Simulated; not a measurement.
# Y2Ni7: a trial structure relaxed, part 2 of 2

Where does Y2Ni7 go from the start given, structure listed in a database for this formula (R-3m, No. 166)?

DFT PBE, scalar-relativistic, plane waves, PAW.

## 3. The relaxation

File input.yaml:

```yaml
crystal:
  lattice:
    - [2.468942016, 1.4254443375, 12.0356145209]
    - [-2.468942016, 1.4254443375, 12.0356145209]
    - [0.0, -2.8508886751, 12.0356145209]
  atoms:
    - { symbol: "Y", position: [0.050436, 0.050436, 0.050436] }
    - { symbol: "Y", position: [0.852838, 0.852838, 0.852838] }
    - { symbol: "Y", position: [0.949564, 0.949564, 0.949564] }
    - { symbol: "Y", position: [0.147162, 0.147162, 0.147162] }
    - { symbol: Ni, position: [0.278181, 0.278181, 0.278181], spin: 0.26 }
    - { symbol: Ni, position: [0.611735, 0.611735, 0.611735], spin: 0.27 }
    - { symbol: Ni, position: [0.610012, 0.108866, 0.610012], spin: 0.17 }
    - { symbol: Ni, position: [0.388265, 0.388265, 0.388265], spin: 0.27 }
    - { symbol: Ni, position: [0.5, 0.5, 0.0], spin: 0.39 }
    - { symbol: Ni, position: [0.891134, 0.389988, 0.389988], spin: 0.17 }
    - { symbol: Ni, position: [0.5, 0.5, 0.5] }
    - { symbol: Ni, position: [0.108866, 0.610012, 0.610012], spin: 0.17 }
    - { symbol: Ni, position: [0.721819, 0.721819, 0.721819], spin: 0.26 }
    - { symbol: Ni, position: [0.389988, 0.891134, 0.389988], spin: 0.17 }
    - { symbol: Ni, position: [0.610012, 0.610012, 0.108866], spin: 0.17 }
    - { symbol: Ni, position: [0.5, 0.0, 0.5], spin: 0.39 }
    - { symbol: Ni, position: [0.0, 0.5, 0.5], spin: 0.39 }
    - { symbol: Ni, position: [0.389988, 0.389988, 0.891134], spin: 0.17 }
basis:
  ecutwfc: 420
kpoints:
  mp_grid: { grid: [12, 12, 12] }
hamiltonian:
  xc: pbe
scf:
  occupations: { method: gaussian, width: 0.1 }
output:
  forces: true
  stress: true
  eigenvalues: true
  populations: true
magnetization:
  spin_polarized: true
relax:
  adjacent_minimum: "off"
  f_tol: 0.01
  max_steps: 80
  cell: { stress_tol: 0.05 }
```

On the command line:

```console
$ dft run input.yaml --threads 8 --pin off --max-ram 20480MiB --backend cpu --events-out ev --progress --plain --runs-dir out
```

Output:

```text
Warning: RAYON_NUM_THREADS=8 ignored (pool sized by the plan → 8); use --threads N
basis.fft_grid_basis auto: the FFT boxes are laid along the combinations [[1, 0, -1], [0, 1, -1], [0, 0, 1]] of the cell's own vectors, 4.938, 4.938 and 12.369 Å long. The dense box has 36×36×90 points. Along the cell's own vectors, as sized, it would have 90×90×90, 6.25 times as many. Of the 12 symmetry operations that the crystal satisfies within crystal.symmetry.tolerance (time reversal apart; of a slab, those that keep its plane) the dense box along the cell's own vectors carries 12, and the one as laid loses 8 of those. basis.fft_grid_basis: typed keeps the cell's own vectors: state it where this run's energies or levels are differenced outside the engine with another run's, or held beside a run that keeps those vectors.
Engine: dft, aarch64-unknown-linux-gnu
Pseudopotentials: kind: paw
Pseudopotential: Y, paw, valence charge 11, recommended cutoff 420 eV (normal), Y.paw
Pseudopotential: Ni, paw, valence charge 18, recommended cutoff 420 eV (normal), Ni.paw
Functional definition: PBE
  parameter kappa = 0.804
  parameter beta = 0.06672455060314922
  exchange = pbe_x(kappa = kappa, mu = beta*pi^2/3)
  correlation = pbe_c(beta = beta)
Crystal: 18 atoms, lattice volume = 254.144 Å³
Basis set: ecut = 420 eV, 4961 PW (Γ), FFT grids on a1−a3, a2−a3, a3, exchange–correlation on 72×72×180 points (8 copies of the dense FFT grid, shifted against one another)
Bands: 180, of which v1, the nominal top of the filled ones, is band 148 counted from 1 (147 counted from 0)
Symmetry: 12 space group operations
Space group: R-3m (ITA 166), of the structure as read, at distance tolerance 6.3e-5 Å
Magnetic group: BNS 166.97 (UNI 1327), of the structure as read, at distance tolerance 6.3e-5 Å
k-points: 189 of 1728
Non-local potential: Y, projectors of the file, l = 0: 3, l = 1: 2, l = 2: 2, l = 3: 1
Non-local potential: Ni, projectors of the file, l = 0: 3, l = 1: 2, l = 2: 3, l = 3: 1
PAW form: soft (Blöchl's): semilocal exchange-correlation on the pseudo side does not see the compensation charge
PAW one-centre angular grid: Y, 590 points (default); XC on 64 Gauss nodes
PAW one-centre angular grid: Ni, 590 points (default); XC on 64 Gauss nodes
Initial density: superposition of atomic densities (chi_scale 0.1, normalization cell, long waves kept (reshape's long-wave potential 0.50 eV rms))
Starting moments: Σ|m| = 3.25 μB on 13 of 18 sites
Initial wavefunctions: pseudopotential atomic-orbital guess
Functional: x = pbe(κ = 0.804, μ = 0.2195149727645171), c = pbe(β = 0.06672455060314922)
SCF iter   1: F=—  HF=-97162.795084 eV  |F-HF|=—  |Δ(HF+E_count)|=         —  Δρ=9.04e-2 (↑8.20e-2 ↓9.04e-2)  dr2=1.53e2  dr2_m=6.16e-2  M=3.151 μB ∫|m|=3.516 μB  β_m=0.30  ethr=3.10e-3  ⟨swp⟩=4.3  Hψ=193959  notcnv=0  defer=1921
Mixer restart at iter 1: flushing history
preconditioner: auto → Kerker (q_TF=auto, 2.799 Å⁻¹)  [metal: Δε(μ)=0.000 eV  Ē_g=7.830 eV  σ=0.100 eV  W_gap=0.00  n_scr=94 (ndim 8)  ℏωp=30.9 eV  f_vac=0.000  D(μ)=30.03/eV (n_scr^D=442)]
spin=Collinear: Kerker preconditioning applied to the charge; magnetization (m = ρ↑ − ρ↓) channel mixes plain (no charge-response kernel on spin).
SCF iter   2: F=—  HF=-97143.719625 eV  |F-HF|=—  |Δ(HF+E_count)|=    1.91e1  Δρ=2.56e-2 (↑2.56e-2 ↓2.15e-2)  dr2=3.43e1  dr2_m=1.31e-1  M=3.217 μB ∫|m|=3.772 μB  β_m=0.28  ethr=3.10e-3  ⟨swp⟩=2.9  Hψ=128917  notcnv=0  defer=7065
SCF iter   3: F=—  HF=-97148.163739 eV  |F-HF|=—  |Δ(HF+E_count)|=    4.44e0  Δρ=1.80e-2 (↑1.80e-2 ↓1.58e-2)  dr2=2.28e1  dr2_m=9.03e-2  M=3.212 μB ∫|m|=3.857 μB  β_m=0.54  ethr=3.10e-3  ⟨swp⟩=2.0  Hψ=81732  notcnv=0  defer=7691
SCF iter   4: F=—  HF=-97157.650831 eV  |F-HF|=—  |Δ(HF+E_count)|=    9.49e0  Δρ=2.63e-2 (↑2.19e-2 ↓2.63e-2)  dr2=6.17e0  dr2_m=1.66e-2  M=2.795 μB ∫|m|=3.823 μB  β_m=0.72  ethr=3.10e-3  ⟨swp⟩=2.1  Hψ=97123  notcnv=0  defer=7691
SCF iter   5: F=—  HF=-97158.324782 eV  |F-HF|=—  |Δ(HF+E_count)|=   6.74e-1  Δρ=2.23e-2 (↑2.14e-2 ↓2.23e-2)  dr2=4.91e0  dr2_m=5.81e-3  M=2.622 μB ∫|m|=3.618 μB  β_m=0.54  ethr=2.08e-3  ⟨swp⟩=2.2  Hψ=132957  notcnv=0  defer=8221
SCF iter   6: F=—  HF=-97157.654079 eV  |F-HF|=—  |Δ(HF+E_count)|=   6.71e-1  Δρ=9.08e-3 (↑8.25e-3 ↓9.08e-3)  dr2=5.24e-1  dr2_m=1.18e-2  M=2.501 μB ∫|m|=3.526 μB  β_m=0.61  ethr=1.66e-3  ⟨swp⟩=2.0  Hψ=107838  notcnv=0  defer=8221
SCF iter   7: F=—  HF=-97157.720949 eV  |F-HF|=—  |Δ(HF+E_count)|=         —  Δρ=4.84e-3 (↑3.05e-3 ↓4.84e-3)  dr2=8.64e-2  dr2_m=2.26e-2  M=2.481 μB ∫|m|=3.448 μB  β_m=0.61  ethr=1.77e-4  ⟨swp⟩=2.1  Hψ=101259  notcnv=0  defer=7960
Mixer restart at iter 7: flushing history
SCF iter   8: F=—  HF=-97157.719573 eV  |F-HF|=—  |Δ(HF+E_count)|=   1.38e-3  Δρ=2.99e-3 (↑2.99e-3 ↓1.47e-3)  dr2=5.07e-2  dr2_m=3.19e-3  M=2.495 μB ∫|m|=3.451 μB  β_m=0.66  ethr=2.92e-5  ⟨swp⟩=2.1  Hψ=104216  notcnv=0  defer=7960
SCF iter   9: F=—  HF=-97157.717100 eV  |F-HF|=—  |Δ(HF+E_count)|=   2.47e-3  Δρ=4.41e-3 (↑1.96e-3 ↓4.41e-3)  dr2=8.37e-2  dr2_m=5.64e-3  M=2.479 μB ∫|m|=3.427 μB  β_m=0.56  ethr=1.71e-5  ⟨swp⟩=2.0  Hψ=125067  notcnv=0  defer=7960
SCF iter  10: F=—  HF=-97157.708312 eV  |F-HF|=—  |Δ(HF+E_count)|=   8.79e-3  Δρ=3.90e-4 (↑2.94e-4 ↓3.90e-4)  dr2=1.14e-3  dr2_m=3.35e-5  M=2.493 μB ∫|m|=3.431 μB  β_m=0.78  ethr=1.71e-5  ⟨swp⟩=2.0  Hψ=97734  notcnv=0  defer=7958
SCF iter  11: F=—  HF=-97157.709092 eV  |F-HF|=—  |Δ(HF+E_count)|=   7.80e-4  Δρ=6.35e-4 (↑6.35e-4 ↓4.88e-4)  dr2=2.12e-3  dr2_m=7.18e-5  M=2.506 μB ∫|m|=3.445 μB  β_m=0.78  ethr=3.85e-7  ⟨swp⟩=2.0  Hψ=123671  notcnv=0  defer=7954
SCF iter  12: F=—  HF=-97157.708833 eV  |F-HF|=—  |Δ(HF+E_count)|=   2.59e-4  Δρ=4.69e-4 (↑2.27e-4 ↓4.69e-4)  dr2=1.53e-3  dr2_m=8.50e-5  M=2.516 μB ∫|m|=3.457 μB  β_m=0.65  ethr=3.85e-7  ⟨swp⟩=2.0  Hψ=108476  notcnv=0  defer=7954
SCF iter  13: F=—  HF=-97157.708762 eV  |F-HF|=—  |Δ(HF+E_count)|=   7.12e-5  Δρ=1.19e-4 (↑8.68e-5 ↓1.19e-4)  dr2=1.17e-4  dr2_m=3.57e-6  M=2.517 μB ∫|m|=3.462 μB  β_m=0.67  ethr=3.85e-7  ⟨swp⟩=2.1  Hψ=88740  notcnv=0  defer=7954
SCF iter  14: F=—  HF=-97157.708777 eV  |F-HF|=—  |Δ(HF+E_count)|=   1.52e-5  Δρ=1.56e-4 (↑1.51e-4 ↓1.56e-4)  dr2=1.51e-4  dr2_m=1.68e-6  M=2.518 μB ∫|m|=3.463 μB  β_m=0.51  ethr=3.95e-8  ⟨swp⟩=2.0  Hψ=121009  notcnv=0  defer=7952
SCF iter  15: F=—  HF=-97157.708759 eV  |F-HF|=—  |Δ(HF+E_count)|=   1.77e-5  Δρ=5.22e-5 (↑5.09e-5 ↓5.22e-5)  dr2=1.46e-5  dr2_m=1.95e-6  M=2.518 μB ∫|m|=3.464 μB  β_m=0.75  ethr=3.95e-8  ⟨swp⟩=2.0  Hψ=105006  notcnv=0  defer=7947
SCF iter  16: F=—  HF=-97157.708759 eV  |F-HF|=—  |Δ(HF+E_count)|=   2.94e-7  Δρ=3.26e-5 (↑1.91e-5 ↓3.26e-5)  dr2=8.95e-6  dr2_m=1.40e-7  M=2.519 μB ∫|m|=3.466 μB  β_m=0.69  ethr=4.92e-9  ⟨swp⟩=2.2  Hψ=90622  notcnv=0  defer=7947
SCF iter  17: F=—  HF=-97157.708758 eV  |F-HF|=—  |Δ(HF+E_count)|=   5.86e-7  Δρ=9.08e-6 (↑7.01e-6 ↓9.08e-6)  dr2=6.12e-7  dr2_m=3.21e-8  M=2.519 μB ∫|m|=3.466 μB  β_m=0.62  ethr=3.02e-9  ⟨swp⟩=2.1  Hψ=87613  notcnv=0  defer=7947
SCF iter  18: F=—  HF=-97157.708758 eV  |F-HF|=—  |Δ(HF+E_count)|=   7.31e-9  Δρ=4.47e-6 (↑4.26e-6 ↓4.47e-6)  dr2=1.21e-7  dr2_m=8.19e-9  M=2.519 μB ∫|m|=3.467 μB  β_m=0.52  ethr=2.07e-10  ⟨swp⟩=2.0  Hψ=78248  notcnv=0  defer=7947
SCF iter  19: F=—  HF=-97157.708758 eV  |F-HF|=—  |Δ(HF+E_count)|=   7.68e-9  Δρ=2.54e-6 (↑1.10e-6 ↓2.54e-6)  dr2=3.66e-8  dr2_m=2.63e-9  M=2.519 μB ∫|m|=3.467 μB  β_m=0.52  ethr=4.09e-11  ⟨swp⟩=2.0  Hψ=102911  notcnv=0  defer=7947
SCF iter  20: F=—  HF=-97157.708758 eV  |F-HF|=—  |Δ(HF+E_count)|=   7.09e-9  Δρ=3.89e-6 (↑2.19e-6 ↓3.89e-6)  dr2=1.20e-7  dr2_m=2.34e-9  M=2.519 μB ∫|m|=3.467 μB  β_m=0.45  ethr=1.24e-11  ⟨swp⟩=1.0  Hψ=68056  notcnv=0  defer=7947
SCF iter  21: F=—  HF=-97157.708758 eV  |F-HF|=—  |Δ(HF+E_count)|=   1.46e-9  Δρ=3.97e-6 (↑1.84e-6 ↓3.97e-6)  dr2=1.36e-7  dr2_m=3.13e-9  M=2.519 μB ∫|m|=3.467 μB  β_m=0.45  ethr=1.24e-11  ⟨swp⟩=2.0  Hψ=79223  notcnv=0  defer=7947
SCF iter  22: F=-97157.708758 eV  HF=-97157.708758 eV  |F-HF|=2.49e-9  |Δ(HF+E_count)|=   2.94e-9  Δρ=7.10e-7 (↑4.83e-7 ↓7.10e-7)  dr2=2.88e-9  dr2_m=5.47e-11  M=2.519 μB ∫|m|=3.467 μB  ethr=1.24e-11  ⟨swp⟩=8.4  Hψ=234586  notcnv=0
SCF 1 converged in 22 iterations: F = -97157.708758 eV  dr2 = 2.88e-9
relax step   1: F+E_penalty+E_count = -97157.70875818 eV  Δ(F+E_penalty+E_count) = +0.000e0 eV  max|allowed force component| = 3.195e-2 eV/Å  Δτ_max = 0.0000 Å  P = +1.005 GPa  Ω = 254.144 Å³  (22 SCF iters, dr2 threshold 1.00e-7 eV, accepted)
[... 21 lines left out ...]
relax step   2: F+E_penalty+E_count = -97157.71296318 eV  Δ(F+E_penalty+E_count) = -4.205e-3 eV  max|allowed force component| = 1.069e-1 eV/Å  Δτ_max = 0.0174 Å  P = +0.137 GPa  Ω = 255.787 Å³  energy of the carried Pulay correction = -3.455e-4 eV  (11 SCF iters, dr2 threshold 1.80e-6 eV, accepted)
[... 34 lines left out ...]
relax step   4: F+E_penalty+E_count = -97157.71539886 eV  Δ(F+E_penalty+E_count) = -1.221e-4 eV  max|allowed force component| = 1.500e-3 eV/Å  Δτ_max = 0.0034 Å  P = -0.001 GPa  Ω = 255.997 Å³  energy of the carried Pulay correction = -3.895e-4 eV  (11 SCF iters, dr2 threshold 1.52e-8 eV, accepted)
[... 16 lines left out ...]
relax step   5: F+E_penalty+E_count = -97157.71578470 eV  Δ(F+E_penalty+E_count) = -3.858e-4 eV  max|allowed force component| = 1.508e-3 eV/Å  Δτ_max = 0.0000 Å  P = -0.004 GPa  Ω = 255.997 Å³  stress off target by 4.84e-3 GPa  SCF on the basis re-selected at this cell (its energy is not comparable with the rows above)  (11 SCF iters)
[... 1 line left out ...]
SCF converged after 11 iterations
Magnetization: 2.5431 μB (149.2716 up, 146.7284 down)
Absolute magnetization: 3.5121 μB (∫|ρ↑−ρ↓|, with the PAW one-centre terms)
Spin contamination: 0.0802 ħ² per cell (⟨S²⟩ above its minimum at these occupations)
Per-site moments (μB) at R_I (Å): [(-0.03040487856667837, 1.1793710228686938), (-0.02482314036932245, 1.1638024497876274), (-0.030404878566678655, 1.1793710228686936), (-0.024823140369322344, 1.1638024497876263), (0.2247769667202949, 1.0041477746080927), (0.2332987599898618, 1.0083883754372458), (0.1646801091112041, 1.0041477746080938), (0.23329875998986166, 1.0083883754372478), (0.33608162125607216, 1.009834543089201), (0.1646801091112035, 1.0041477746080927), (0.08785181006219932, 1.0392885963534846), (0.1646801091112034, 1.0041477746080938), (0.22477696672029476, 1.0041477746080938), (0.16468010911120384, 1.0041477746080927), (0.1646801091112036, 1.0041477746080938), (0.33608162125607255, 1.0098345430892008), (0.33608162125607205, 1.0098345430892008), (0.16468010911120382, 1.0041477746080936)]
Free energy (F): -97157.715785 eV
Harris-Foulkes:  -97157.715785 eV  (|F-HF|=1.16e-10)
Internal energy: -97157.633806 eV  (E = F + TS)
E sigma→0 (E₀):  -97157.674795 eV
Entropy (-TS):   -0.081978 eV (-4.554 meV/atom)
Fermi energy:    15.618192 eV
--- Per-component energies (eV) ---
  E_band       = -4759.737557
  E_kinetic    = 5195.440226
  E_local      = -61527.775347  (includes V_loc(G=0)·N_el)
  E_nonlocal   = 9100.335531
  E_hartree    = 26197.955069
  E_xc         = -1886.758313
  E_vxc        = -2335.245229  (∫ρ·V_xc dr)
  E_paw        = -34128.087846  (= ΣΔE_a)
  E_vpaw       = -7588.409399  (= ΣTr[D̂ρ^β])
  E_aug_tail   = 0.007450  (compensation charges beyond the density's cutoff)
  E_ewald      = -40108.750577
  E_smearing   = -0.081978  (= −TS)
  E_closure    = -0.000000  (closes the sum)
  Σ components = -97157.715785   (vs F -97157.715785, Δ=0.00e0)
--- Forces (eV/Å), atoms counted from 1 ---
  atom   1  Y     -0.00000000     0.00000000    -0.00037407
  atom   2  Y      0.00000000    -0.00000000     0.00150759
  atom   3  Y      0.00000000    -0.00000000     0.00037407
  atom   4  Y     -0.00000000     0.00000000    -0.00150759
  atom   5  Ni     0.00000000     0.00000000    -0.00039363
  atom   6  Ni    -0.00000000     0.00000000    -0.00098746
  atom   7  Ni    -0.00048583     0.00028049     0.00043575
  atom   8  Ni     0.00000000    -0.00000000     0.00098746
  atom   9  Ni    -0.00000000     0.00000000     0.00000000
  atom  10  Ni    -0.00048583    -0.00028049    -0.00043575
  atom  11  Ni    -0.00000000    -0.00000000     0.00000000
  atom  12  Ni     0.00048583     0.00028049     0.00043575
  atom  13  Ni    -0.00000000    -0.00000000     0.00039363
  atom  14  Ni     0.00048583    -0.00028049    -0.00043575
  atom  15  Ni    -0.00000000    -0.00056099     0.00043575
  atom  16  Ni    -0.00000000    -0.00000000    -0.00000000
  atom  17  Ni    -0.00000000    -0.00000000    -0.00000000
  atom  18  Ni     0.00000000     0.00056099    -0.00043575
  max |Σ_I F_I| component: 1.25e-18 eV/Å
--- Stress (GPa, compression-positive) ---
       -0.004845      -0.000000      -0.000000
       -0.000000      -0.004845      -0.000000
       -0.000000      -0.000000      -0.002602
  P = ⅓ Tr σ = -0.0041 GPa (-0.041 kbar)
--- Band table (eV; the first three rows and the last of 378) ---
[... 4 lines left out ...]
--- Relaxed structure (4 steps of the walk, 4 accepted, 1 SCFs on fresh bases) ---
  F+E_penalty+E_count = -97157.71578470 eV   max|allowed force component| = 1.508e-3 eV/Å   (the final SCF, on the basis selected at the relaxed cell)
  cell:  # Å, volume = 255.9971 Å³
    - [2.4722095960831094, 1.4273308757750154, 12.091321772052966]
    - [-2.4722095960831094, 1.4273308757750154, 12.091321772052966]
    - [1.1557581742293455e-34, -2.854661751600262, 12.091321772047037]
  atoms:
    - { symbol: Y, position: [0.05044997912265784, 0.05044997912265784, 0.05044997912265784] }
    - { symbol: Y, position: [0.8530372577528991, 0.8530372577528991, 0.8530372577528993] }
    - { symbol: Y, position: [0.9495500208773421, 0.9495500208773421, 0.9495500208773422] }
    - { symbol: Y, position: [0.14696274224710076, 0.14696274224710076, 0.1469627422471008] }
    - { symbol: Ni, position: [0.2782679105208825, 0.2782679105208825, 0.27826791052088257] }
    - { symbol: Ni, position: [0.6118358951486133, 0.6118358951486133, 0.6118358951486133] }
    - { symbol: Ni, position: [0.6098222522249652, 0.10881116506515193, 0.6098222522249654] }
    - { symbol: Ni, position: [0.3881641048513867, 0.3881641048513867, 0.3881641048513867] }
    - { symbol: Ni, position: [0.5, 0.5, 0.0] }
    - { symbol: Ni, position: [0.8911888349348482, 0.3901777477750347, 0.3901777477750347] }
    - { symbol: Ni, position: [0.5, 0.5, 0.5000000000000001] }
    - { symbol: Ni, position: [0.10881116506515193, 0.6098222522249652, 0.6098222522249654] }
    - { symbol: Ni, position: [0.7217320894791175, 0.7217320894791175, 0.7217320894791175] }
    - { symbol: Ni, position: [0.3901777477750347, 0.8911888349348482, 0.3901777477750347] }
    - { symbol: Ni, position: [0.6098222522249653, 0.6098222522249653, 0.10881116506515193] }
    - { symbol: Ni, position: [0.5, 5.551115123125783e-17, 0.5] }
    - { symbol: Ni, position: [5.551115123125783e-17, 0.5, 0.5] }
    - { symbol: Ni, position: [0.39017774777503467, 0.39017774777503467, 0.8911888349348482] }
--- Löwdin populations: 18 sites ---
  site symbol       q [e]    m [muB]
     0      Y     11.0202    -0.0719
     1      Y     11.0968    -0.0590
     2      Y     11.0202    -0.0719
     3      Y     11.0968    -0.0590
     4     Ni     17.7865     0.2234
     5     Ni     17.7780     0.2318
     6     Ni     17.7693     0.1607
     7     Ni     17.7780     0.2318
     8     Ni     17.7822     0.3299
     9     Ni     17.7693     0.1607
    10     Ni     17.7319     0.0883
    11     Ni     17.7693     0.1607
    12     Ni     17.7865     0.2234
    13     Ni     17.7693     0.1607
    14     Ni     17.7693     0.1607
    15     Ni     17.7822     0.3299
    16     Ni     17.7822     0.3299
    17     Ni     17.7693     0.1607
  spilling = 0.009941 (of n_electrons = 296.000000)
```

It took 27 min on 8 threads of Arm Neoverse V2, shared host; peak memory 11 GiB.

Step by step:

```
step  energy from step 1 (eV/cell)  largest force component (eV/Å)  pressure (GPa)  volume (Å³)
   1                        0.0000                          0.0320            1.00       254.14
   2                       -0.0042                          0.1069            0.14       255.79
   3                       -0.0065                          0.0155            0.01       255.99
   4                       -0.0066                          0.0015            0.00       256.00
   5                       -0.0070                          0.0015            0.00       256.00
```

Step 1 is the start. Step 5 repeats the geometry before it on a plane-wave basis chosen anew for that cell, so its energy need not be comparable with the rows above.

|  | before | after | change |
| --- | --- | --- | --- |
| a (Å) | 12.369 | 12.424 | +0.4 % |
| b (Å) | 12.369 | 12.424 | +0.4 % |
| c (Å) | 12.369 | 12.424 | +0.4 % |
| α (°) | 23.03 | 22.96 | -0.3 % |
| β (°) | 23.03 | 22.96 | -0.3 % |
| γ (°) | 23.03 | 22.96 | -0.3 % |
| volume (Å³/atom) | 14.12 | 14.22 | +0.7 % |
| shortest distance (Å) | 2.427 | 2.434 | +0.3 % |
| space group (0.01 Å) | R-3m | R-3m | same |

The run keeps the 12 symmetry operations of the start, so it could not have lowered the symmetry.

Site by site:

| atom | moment in the atom's sphere (μB) | Löwdin electrons |
| --- | --- | --- |
| Y1 | -0.03 | 11.02 |
| Y2 | -0.02 | 11.10 |
| Y3 | -0.03 | 11.02 |
| Y4 | -0.02 | 11.10 |
| Ni5 | 0.22 | 17.79 |
| Ni6 | 0.23 | 17.78 |
| Ni7 | 0.16 | 17.77 |
| Ni8 | 0.23 | 17.78 |
| Ni9 | 0.34 | 17.78 |
| Ni10 | 0.16 | 17.77 |
| Ni11 | 0.09 | 17.73 |
| Ni12 | 0.16 | 17.77 |
| Ni13 | 0.22 | 17.79 |
| Ni14 | 0.16 | 17.77 |
| Ni15 | 0.16 | 17.77 |
| Ni16 | 0.34 | 17.78 |
| Ni17 | 0.34 | 17.78 |
| Ni18 | 0.16 | 17.77 |

The Löwdin counts miss 2.94 of the 296 electrons, which the atomic orbitals do not span, so they are no charges.

## 4. Results

What follows sums up all 2 parts. Changes of volume or cell count from the first structure of part 1.

Formation energies count from the elements, computed with the same settings in runs not shown here.

```
                          quantity                                                                        value
               cell (conventional)  a = 4.944 Å, b = 4.944 Å, c = 36.274 Å, α = 90.00°, β = 90.00°, γ = 120.00°
                       space group                                                               R-3m (No. 166)
                            volume                                                                14.22 Å³/atom
                   gap on the mesh                                                                 none (metal)
formation energy from the elements                                                               -0.384 eV/atom
                    largest moment                                                                      0.34 μB
```

In words: The space group stayed R-3m, and from the first guess the volume went from 14.12 to 14.22 Å³/atom. With -0.38 eV/atom it lies under the elements, which doesn't yet make it stable against other compounds of them.
